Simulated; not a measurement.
# LiRh: the effect of functional

LiRh:

```
CELL_PARAMETERS angstrom
2.65230 0.00000 0.00000
-1.32615 2.29696 0.00000
0.00000 0.00000 4.32660
ATOMIC_POSITIONS crystal
Rh 0.66667 0.33333 0.00000
Li 0.00000 0.00000 0.50000
```

The cell comes from a database or a generator and needn't be the stable form of this composition.

Alike in all runs:

| Property | Result |
| --- | --- |
| Program | unnamed code |
| Task | band structure |
| Potentials or basis | all-electron LAPW, scalar-relativistic |
| Cutoff | 285 eV (chosen from the basis error) |
| Basis error allowed | 0.001 eV/atom |
| k mesh | 11 × 11 × 6 |
| Occupations | fermi-dirac, width 0.05 eV |
| Spin | no spin polarisation |

| functional | pressure (GPa) |
| --- | --- |
| PBEsol | ? |
| LDA | -6.7 |
| r2SCAN | -1.0 |

What does the run with functional PBEsol give?

Pressure -2.8 GPa.

Time and hardware: 3 timed runs behind this (inputs of 2 atoms) took 22 to 27 s of wall time each, on one thread of Arm Neoverse V2. The hosts were shared with other jobs. The program was a development build.
